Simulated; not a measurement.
# ReS2: a trial structure relaxed, part 2 of 3

Aim: relax ReS2 from this start, structure listed in a database for this formula (P-1, No. 2), and see where it ends.

DFT PBE, scalar-relativistic, plane waves, PAW.

## (3) Full relaxation

input.yaml reads:

```yaml
crystal:
  lattice:
    - [6.3995039791, 0.0, 0.0]
    - [3.1426413637, 5.6935693714, 0.0]
    - [0.1305521424, 3.3696191671, 12.8315308731]
  atoms:
    - { symbol: Re, position: [0.18820557, 0.06572826, 0.24591645] }
    - { symbol: Re, position: [0.31348089, 0.43727747, 0.25336418] }
    - { symbol: Re, position: [0.76208566, 0.03885366, 0.2486674] }
    - { symbol: Re, position: [0.68651911, 0.56272253, 0.74663582] }
    - { symbol: Re, position: [0.81179443, 0.93427174, 0.75408355] }
    - { symbol: Re, position: [0.2603945, 0.53584692, 0.74939054] }
    - { symbol: Re, position: [0.7396055, 0.46415308, 0.25060946] }
    - { symbol: Re, position: [0.23791434, 0.96114634, 0.7513326] }
    - { symbol: S, position: [0.90889907, 0.71047418, 0.15732994] }
    - { symbol: S, position: [0.59948568, 0.78042134, 0.87170112] }
    - { symbol: S, position: [0.36981381, 0.7466061, 0.14445242] }
    - { symbol: S, position: [0.13900322, 0.72891192, 0.88570891] }
    - { symbol: S, position: [0.3593166, 0.76816673, 0.61495772] }
    - { symbol: S, position: [0.13192326, 0.75631768, 0.35485787] }
    - { symbol: S, position: [0.63018619, 0.2533939, 0.85554758] }
    - { symbol: S, position: [0.86807674, 0.24368232, 0.64514213] }
    - { symbol: S, position: [0.1011616, 0.2833301, 0.37104586] }
    - { symbol: S, position: [0.59280758, 0.79250524, 0.34195826] }
    - { symbol: S, position: [0.09110093, 0.28952582, 0.84267006] }
    - { symbol: S, position: [0.40719242, 0.20749476, 0.65804174] }
    - { symbol: S, position: [0.86099678, 0.27108808, 0.11429109] }
    - { symbol: S, position: [0.6406834, 0.23183327, 0.38504228] }
    - { symbol: S, position: [0.40051432, 0.21957866, 0.12829888] }
    - { symbol: S, position: [0.8988384, 0.7166699, 0.62895414] }
basis:
  ecutwfc: 420
kpoints:
  mp_grid: { grid: [6, 6, 2] }
hamiltonian:
  xc: pbe
scf:
  occupations: { method: gaussian, width: 0.02 }
output:
  forces: true
  stress: true
  eigenvalues: true
relax:
  adjacent_minimum: "off"
  f_tol: 0.01
  max_steps: 80
  cell: { stress_tol: 0.05 }
```

Command:

```console
$ dft run input.yaml --threads 8 --pin off --max-ram 20480MiB --backend cpu --events-out ev --progress --plain --runs-dir out
```

Output:

```text
Warning: RAYON_NUM_THREADS=8 ignored (pool sized by the plan → 8); use --threads N
Engine: dft, x86_64-unknown-linux-gnu
Pseudopotentials: kind: paw
Pseudopotential: Re, paw, valence charge 15, recommended cutoff 420 eV (normal), Re.paw
Pseudopotential: S, paw, valence charge 6, recommended cutoff 420 eV (normal), S.paw
Functional definition: PBE
  parameter kappa = 0.804
  parameter beta = 0.06672455060314922
  exchange = pbe_x(kappa = kappa, mu = beta*pi^2/3)
  correlation = pbe_c(beta = beta)
Crystal: 24 atoms, lattice volume = 467.530 Å³
Basis set: ecut = 420 eV, 9145 PW (Γ), exchange–correlation on 90×90×180 points (8 copies of the dense FFT grid, shifted against one another)
Bands: 132, of which v1, the nominal top of the filled ones, is band 108 counted from 1 (107 counted from 0)
Symmetry: 2 space group operations
Space group: P-1 (ITA 2), of the structure as read, at distance tolerance 7.8e-5 Å
k-points: 40 of 72
Non-local potential: Re, projectors of the file, l = 0: 3, l = 1: 2, l = 2: 2, l = 3: 1
Non-local potential: S, projectors of the file, l = 0: 2, l = 1: 2, l = 2: 2
PAW form: soft (Blöchl's): semilocal exchange-correlation on the pseudo side does not see the compensation charge
PAW one-centre angular grid: Re, 590 points (default); XC on 64 Gauss nodes
PAW one-centre angular grid: S, 110 points (default); XC on 64 Gauss nodes
Initial density: superposition of atomic densities (neutral atoms: chi_scale 0, normalization atom), corrected by the library's trained network
Initial wavefunctions: pseudopotential atomic-orbital guess
Functional: x = pbe(κ = 0.804, μ = 0.2195149727645171), c = pbe(β = 0.06672455060314922)
SCF iter   1: F=—  HF=-101391.441355 eV  |F-HF|=—  |Δ(HF+E_count)|=         —  Δρ=6.40e-3  dr2=8.29e-2  ethr=1.77e-3  ⟨swp⟩=7.2  Hψ=22801  notcnv=0  defer=79
preconditioner: auto → Resta (q_TF=auto, 2.399 Å⁻¹)  ε∞=7.9  [insulator: Δε(μ)=1.282 eV  Ē_g=8.054 eV  σ=0.020 eV  W_gap=1.00  n_scr=112 (ndim 8)  ℏωp=21.2 eV  f_vac=0.080  D(μ)=0.00/eV (n_scr^D=0)  ε∞_Penn≈7.9]
SCF iter   2: F=—  HF=-101391.456808 eV  |F-HF|=—  |Δ(HF+E_count)|=   1.55e-2  Δρ=3.62e-3  dr2=3.00e-2  ethr=3.84e-5  ⟨swp⟩=3.0  Hψ=10262  notcnv=0  defer=711
SCF iter   3: F=—  HF=-101391.469244 eV  |F-HF|=—  |Δ(HF+E_count)|=   1.24e-2  Δρ=1.86e-3  dr2=1.39e-2  ethr=1.39e-5  ⟨swp⟩=2.0  Hψ=7123  notcnv=0  defer=711
SCF iter   4: F=—  HF=-101391.472146 eV  |F-HF|=—  |Δ(HF+E_count)|=   2.90e-3  Δρ=4.06e-4  dr2=1.55e-3  ethr=6.44e-6  ⟨swp⟩=2.0  Hψ=7167  notcnv=0  defer=711
SCF iter   5: F=—  HF=-101391.472037 eV  |F-HF|=—  |Δ(HF+E_count)|=   1.10e-4  Δρ=1.44e-4  dr2=1.43e-4  ethr=7.19e-7  ⟨swp⟩=2.0  Hψ=6906  notcnv=0  defer=711
SCF iter   6: F=—  HF=-101391.472155 eV  |F-HF|=—  |Δ(HF+E_count)|=   1.18e-4  Δρ=4.86e-5  dr2=3.03e-5  ethr=6.60e-8  ⟨swp⟩=2.0  Hψ=7062  notcnv=0  defer=711
SCF iter   7: F=—  HF=-101391.471734 eV  |F-HF|=—  |Δ(HF+E_count)|=   4.21e-4  Δρ=1.79e-5  dr2=4.43e-6  ethr=1.40e-8  ⟨swp⟩=2.0  Hψ=8201  notcnv=0  defer=711
SCF iter   8: F=—  HF=-101391.471735 eV  |F-HF|=—  |Δ(HF+E_count)|=   1.53e-6  Δρ=6.32e-6  dr2=4.97e-7  ethr=2.05e-9  ⟨swp⟩=2.0  Hψ=7099  notcnv=0  defer=711
SCF iter   9: F=—  HF=-101391.471736 eV  |F-HF|=—  |Δ(HF+E_count)|=   9.30e-8  Δρ=6.20e-6  dr2=4.51e-7  ethr=4.63e-11  ⟨swp⟩=11.2  Hψ=23007  notcnv=0
SCF iter  10: F=-101391.471735 eV  HF=-101391.471736 eV  |F-HF|=2.59e-8  |Δ(HF+E_count)|=   2.44e-8  Δρ=1.53e-6  dr2=4.32e-8  ethr=4.63e-11  ⟨swp⟩=3.0  Hψ=16355  notcnv=0
SCF 1 converged in 10 iterations: F = -101391.471735 eV  dr2 = 4.32e-8
relax step   1: F+E_penalty+E_count = -101391.47173549 eV  Δ(F+E_penalty+E_count) = +0.000e0 eV  max|allowed force component| = 2.221e-1 eV/Å  Δτ_max = 0.0000 Å  P = +1.568 GPa  Ω = 467.530 Å³  (10 SCF iters, dr2 threshold 1.00e-7 eV, accepted)
[... from here on, the SCF cycles and remarks between the steps are left out ...]
relax step   2: F+E_penalty+E_count = -101391.54246163 eV  Δ(F+E_penalty+E_count) = -7.073e-2 eV  max|allowed force component| = 1.373e-1 eV/Å  Δτ_max = 0.0854 Å  P = -0.296 GPa  Ω = 494.743 Å³  energy of the carried Pulay correction = -7.585e-3 eV  (9 SCF iters, dr2 threshold 2.40e-6 eV, accepted)
relax step   3: F+E_penalty+E_count = -101391.57879036 eV  Δ(F+E_penalty+E_count) = -3.633e-2 eV  max|allowed force component| = 1.627e-1 eV/Å  Δτ_max = 0.0605 Å  P = -0.327 GPa  Ω = 512.921 Å³  energy of the carried Pulay correction = -1.242e-2 eV  (9 SCF iters, dr2 threshold 2.40e-6 eV, accepted)
relax step   4: F+E_penalty+E_count = -101391.58454173 eV  Δ(F+E_penalty+E_count) = -5.751e-3 eV  max|allowed force component| = 6.705e-2 eV/Å  Δτ_max = 0.0123 Å  P = +0.132 GPa  Ω = 512.583 Å³  energy of the carried Pulay correction = -1.233e-2 eV  (7 SCF iters, dr2 threshold 1.65e-6 eV, accepted)
relax step   5: F+E_penalty+E_count = -101391.58566472 eV  Δ(F+E_penalty+E_count) = -1.123e-3 eV  max|allowed force component| = 6.490e-3 eV/Å  Δτ_max = 0.0061 Å  P = -0.012 GPa  Ω = 512.108 Å³  energy of the carried Pulay correction = -1.221e-2 eV  (7 SCF iters, dr2 threshold 2.81e-7 eV, accepted)
relax step   6: F+E_penalty+E_count = -101391.60641376 eV  Δ(F+E_penalty+E_count) = -2.075e-2 eV  max|allowed force component| = 6.669e-3 eV/Å  Δτ_max = 0.0000 Å  P = +0.028 GPa  Ω = 512.108 Å³  stress off target by 9.91e-2 GPa  SCF on the basis re-selected at this cell (its energy is not comparable with the rows above)  (9 SCF iters)
relax step   7: F+E_penalty+E_count = -101391.60822854 eV  Δ(F+E_penalty+E_count) = -1.815e-3 eV  max|allowed force component| = 7.047e-3 eV/Å  Δτ_max = 0.0234 Å  P = -0.009 GPa  Ω = 519.180 Å³  energy of the carried Pulay correction = -1.888e-3 eV  (10 SCF iters, dr2 threshold 2.45e-8 eV, accepted)
relax step   8: F+E_penalty+E_count = -101391.60772300 eV  Δ(F+E_penalty+E_count) = +5.055e-4 eV  max|allowed force component| = 1.744e-2 eV/Å  Δτ_max = 0.0284 Å  P = +0.063 GPa  Ω = 527.757 Å³  energy of the carried Pulay correction = -4.307e-3 eV  (15 SCF iters, accepted)
relax step   9: F+E_penalty+E_count = -101391.60729925 eV  Δ(F+E_penalty+E_count) = +4.238e-4 eV  max|allowed force component| = 6.211e-3 eV/Å  Δτ_max = 0.0067 Å  P = +0.012 GPa  Ω = 529.859 Å³  energy of the carried Pulay correction = -4.922e-3 eV  (9 SCF iters, dr2 threshold 2.83e-8 eV, accepted)
relax step  10: F+E_penalty+E_count = -101391.60708292 eV  Δ(F+E_penalty+E_count) = +2.163e-4 eV  max|allowed force component| = 1.026e-3 eV/Å  Δτ_max = 0.0025 Å  P = -0.000 GPa  Ω = 530.653 Å³  energy of the carried Pulay correction = -5.157e-3 eV  (11 SCF iters, accepted)
relax step  11: F+E_penalty+E_count = -101391.61236250 eV  Δ(F+E_penalty+E_count) = -5.280e-3 eV  max|allowed force component| = 9.155e-4 eV/Å  Δτ_max = 0.0000 Å  P = -0.004 GPa  Ω = 530.653 Å³  stress off target by 1.12e-2 GPa  SCF on the basis re-selected at this cell (its energy is not comparable with the rows above)  (7 SCF iters)
basis re-selected at this cell: Δ(F+E_penalty+E_count) = -5.280e-3 eV, ΔP = -0.004 GPa vs the last step (what re-selecting the basis moved, of the pressure what is left beyond the Pulay correction that the steps carried, after the strain that the cell walked since its last selection, with what the two solves' SCF thresholds leave and, on support functions, any second-order correction that the steps lacked; it is no measure of the basis error at this ecutwfc). This SCF's stress stands 1.12e-2 GPa from its target on what of the cell is left free (relax.cell.stress_tol is 5.00e-2 GPa) and its largest allowed force component is 9.16e-4 eV/Å (relax.f_tol is 1.00e-2 eV/Å): within both
SCF converged after 7 iterations
Free energy (F): -101391.612362 eV
Harris-Foulkes:  -101391.612362 eV  (|F-HF|=4.37e-11)
Internal energy: -101391.612362 eV  (E = F + TS)
E sigma→0 (E₀):  -101391.612362 eV
Fermi energy:    8.342497 eV
--- Per-component energies (eV) ---
  E_band       = -2434.001973
  E_kinetic    = 6034.652566
  E_local      = -26273.332111  (includes V_loc(G=0)·N_el)
  E_nonlocal   = 847.096835
  E_hartree    = 11004.196086
  E_xc         = -4782.132526
  E_vxc        = -3827.640461  (∫ρ·V_xc dr)
  E_paw        = -78875.503705  (= ΣΔE_a)
  E_vpaw       = -1223.169998  (= ΣTr[D̂ρ^β])
  E_aug_tail   = -0.000560  (compensation charges beyond the density's cutoff)
  E_ewald      = -9346.588947
  E_smearing   = -0.000000  (= −TS)
  E_closure    = -0.000000  (closes the sum)
  Σ components = -101391.612362   (vs F -101391.612362, Δ=0.00e0)
--- Forces (eV/Å), atoms counted from 1 ---
  atom   1  Re     0.00055769     0.00072540     0.00067096
  atom   2  Re    -0.00059769    -0.00071593    -0.00073497
  atom   3  Re     0.00001363    -0.00091551    -0.00019642
  atom   4  Re     0.00059769     0.00071593     0.00073497
  atom   5  Re    -0.00055769    -0.00072540    -0.00067096
  atom   6  Re     0.00006580    -0.00088943    -0.00011316
  atom   7  Re    -0.00006580     0.00088943     0.00011316
  atom   8  Re    -0.00001363     0.00091551     0.00019642
  atom   9  S      0.00049016    -0.00062829    -0.00044269
  atom  10  S      0.00012345     0.00032662    -0.00027845
  atom  11  S      0.00025976    -0.00080311     0.00016650
  atom  12  S     -0.00077706     0.00088395     0.00038267
  atom  13  S      0.00078836    -0.00085639    -0.00036106
  atom  14  S     -0.00026728     0.00077482    -0.00016287
  atom  15  S     -0.00025976     0.00080311    -0.00016650
  atom  16  S      0.00026728    -0.00077482     0.00016287
  atom  17  S      0.00010825     0.00028135    -0.00028242
  atom  18  S     -0.00049695     0.00061794     0.00045332
  atom  19  S     -0.00049016     0.00062829     0.00044269
  atom  20  S      0.00049695    -0.00061794    -0.00045332
  atom  21  S      0.00077706    -0.00088395    -0.00038267
  atom  22  S     -0.00078836     0.00085639     0.00036106
  atom  23  S     -0.00012345    -0.00032662     0.00027845
  atom  24  S     -0.00010825    -0.00028135     0.00028242
  max |Σ_I F_I| component: 3.79e-19 eV/Å
--- Stress (GPa, compression-positive) ---
       -0.010376       0.001752      -0.000189
        0.001752      -0.007381       0.001534
       -0.000189       0.001534       0.004809
  P = ⅓ Tr σ = -0.0043 GPa (-0.043 kbar)
--- Band table (eV; the first three rows and the last of 40) ---
  k-point 0: bands = ["-72.3592", "-72.3592", "-72.3289", "-72.3289", "-72.3276", "-72.3276", "-72.3243", "-72.3243", "-34.5302", "-34.5302", "-34.5008", "-34.5008", "-34.4592", "-34.4591", "-34.2954", "-34.2954", "-34.2278", "-34.2278", "-34.2256", "-34.2256", "-34.2153", "-34.2153", "-34.1956", "-34.1956", "-34.1778", "-34.1778", "-34.1470", "-34.1470", "-34.0712", "-34.0712", "-34.0433", "-34.0433", "-7.0503", "-7.0345", "-5.6708", "-5.6512", "-5.3040", "-5.2970", "-5.2228", "-5.2163", "-4.7999", "-4.7961", "-4.7053", "-4.6979", "-4.4027", "-4.4024", "-4.3475", "-4.3454", "0.8281", "0.8437", "0.8662", "0.8814", "0.9295", "0.9484", "1.5149", "1.6690", "2.6235", "2.6259", "2.8364", "2.8381", "2.8706", "2.8912", "2.9113", "2.9410", "3.2645", "3.2995", "3.3416", "3.3975", "3.8237", "3.8285", "3.8554", "3.8580", "3.9740", "3.9778", "4.0781", "4.0954", "4.1756", "4.1852", "4.9201", "4.9383", "4.9556", "4.9852", "5.0937", "5.1187", "5.1708", "5.2091", "5.4158", "5.4393", "5.4599", "5.6462", "5.8910", "5.9007", "6.4070", "6.4070", "6.5659", "6.6014", "6.6868", "6.7433", "6.8978", "7.1594", "7.1789", "7.2133", "7.2265", "7.2441", "7.2925", "7.3342", "7.6037", "7.6607", "9.0243", "9.1003", "9.6603", "9.6664", "9.7430", "9.7563", "9.8480", "9.8528", "10.0471", "10.0512", "10.1786", "10.2289", "10.9849", "11.0184", "11.0364", "11.0968", "11.2503", "11.2687", "11.3141", "11.3408", "11.4438", "11.4447", "11.4525", "11.5530"]
[... 3 lines left out ...]
--- Relaxed structure (9 steps of the walk, 9 accepted, 2 SCFs on fresh bases) ---
  F+E_penalty+E_count = -101391.61236250 eV   max|allowed force component| = 9.155e-4 eV/Å   (the final SCF, on the basis selected at the relaxed cell)
  cell:  # Å, volume = 530.6535 Å³
    - [6.407086693310407, -0.0028871779442642175, 0.001531109587449028]
    - [3.1437963599993437, 5.7025951991300685, -0.043237254186374655]
    - [0.13225660721830923, 3.2766032996017915, 14.494875369262303]
  atoms:
    - { symbol: Re, position: [0.18802412072189945, 0.06474542126838984, 0.24623757706077204] }
    - { symbol: Re, position: [0.31256456795701903, 0.4360801957297895, 0.25384562615479483] }
    - { symbol: Re, position: [0.7616875888843274, 0.03719654173197759, 0.2490747992813467] }
    - { symbol: Re, position: [0.6874354320429809, 0.5639198042702103, 0.7461543738452058] }
    - { symbol: Re, position: [0.8119758792781003, 0.93525457873161, 0.7537624229392283] }
    - { symbol: Re, position: [0.2610991307571423, 0.536370756724597, 0.7489916373407506] }
    - { symbol: Re, position: [0.7389008692428575, 0.4636292432754031, 0.2510083626592498] }
    - { symbol: Re, position: [0.23831241111567283, 0.9628034582680218, 0.7509252007186539] }
    - { symbol: S, position: [0.9133295929954475, 0.6995475770503524, 0.1685724334339302] }
    - { symbol: S, position: [0.5937865635699121, 0.7930826498946979, 0.8580582891688602] }
    - { symbol: S, position: [0.37316046361962024, 0.7358626973233188, 0.15684549877335974] }
    - { symbol: S, position: [0.1346277184827717, 0.7418276156622499, 0.8704336959483151] }
    - { symbol: S, position: [0.3647838638053714, 0.7573467546855912, 0.6294831480846133] }
    - { symbol: S, position: [0.1274276339418549, 0.7649630353458057, 0.34323678610712716] }
    - { symbol: S, position: [0.6268395363803798, 0.2641373026766812, 0.8431545012266405] }
    - { symbol: S, position: [0.872572366058145, 0.2350369646541942, 0.6567632138928733] }
    - { symbol: S, position: [0.09437514592182332, 0.2939086363163441, 0.358141724032864] }
    - { symbol: S, position: [0.587258666990117, 0.8012783667770125, 0.33151041143685434] }
    - { symbol: S, position: [0.08667040700455264, 0.30045242294964747, 0.8314275665660702] }
    - { symbol: S, position: [0.4127413330098834, 0.19872163322298714, 0.6684895885631463] }
    - { symbol: S, position: [0.8653722815172283, 0.25817238433775014, 0.12956630405168515] }
    - { symbol: S, position: [0.6352161361946287, 0.24265324531440874, 0.3705168519153871] }
    - { symbol: S, position: [0.4062134364300874, 0.20691735010530196, 0.14194171083114035] }
    - { symbol: S, position: [0.9056248540781766, 0.7060913636836557, 0.6418582759671365] }
```

Wall time 4.8 min (8 threads of Intel Xeon Platinum 8259CL at 2.50GHz (Skylake/Cascade Lake), shared host); peak memory 4.1 GiB.

The steps of the relaxation:

| step | E - E(step 1) (eV/cell) | largest force component (eV/Å) | pressure (GPa) | volume (Å³) |
| --- | --- | --- | --- | --- |
| 1 | 0.0000 | 0.2221 | 1.57 | 467.53 |
| 2 | -0.0707 | 0.1373 | -0.30 | 494.74 |
| 3 | -0.1071 | 0.1627 | -0.33 | 512.92 |
| 4 | -0.1128 | 0.0671 | 0.13 | 512.58 |
| 5 | -0.1139 | 0.0065 | -0.01 | 512.11 |
| 6 | -0.1347 | 0.0067 | 0.03 | 512.11 |
| 7 | -0.1365 | 0.0070 | -0.01 | 519.18 |
| 8 | -0.1360 | 0.0174 | 0.06 | 527.76 |
| 9 | -0.1356 | 0.0062 | 0.01 | 529.86 |
| 10 | -0.1353 | 0.0010 | 0.00 | 530.65 |
| 11 | -0.1406 | 0.0009 | 0.00 | 530.65 |

Step 1 is the start. Steps 6, 11 each repeat the geometry before them on a plane-wave basis chosen anew, so the energy can jump there without any move.

|  | before | after | change |
| --- | --- | --- | --- |
| a (Å) | 6.400 | 6.407 | +0.1 % |
| b (Å) | 6.503 | 6.512 | +0.1 % |
| c (Å) | 13.267 | 14.861 | +12.0 % |
| α (°) | 76.87 | 78.99 | +2.8 % |
| β (°) | 89.44 | 89.48 | +0.1 % |
| γ (°) | 61.10 | 61.16 | +0.1 % |
| volume (Å³/atom) | 19.48 | 22.11 | +13.5 % |
| shortest distance (Å) | 2.314 | 2.328 | +0.6 % |
| space group (0.01 Å) | P-1 | P-1 | same |

The end holds layers, chains or molecules that no bond joins, and this functional has no dispersion term, so the space between them comes out too large.

Forces and stress were held to the start's 2 operations: a distortion of lower symmetry was not tested.

[end of part 2 of 3]
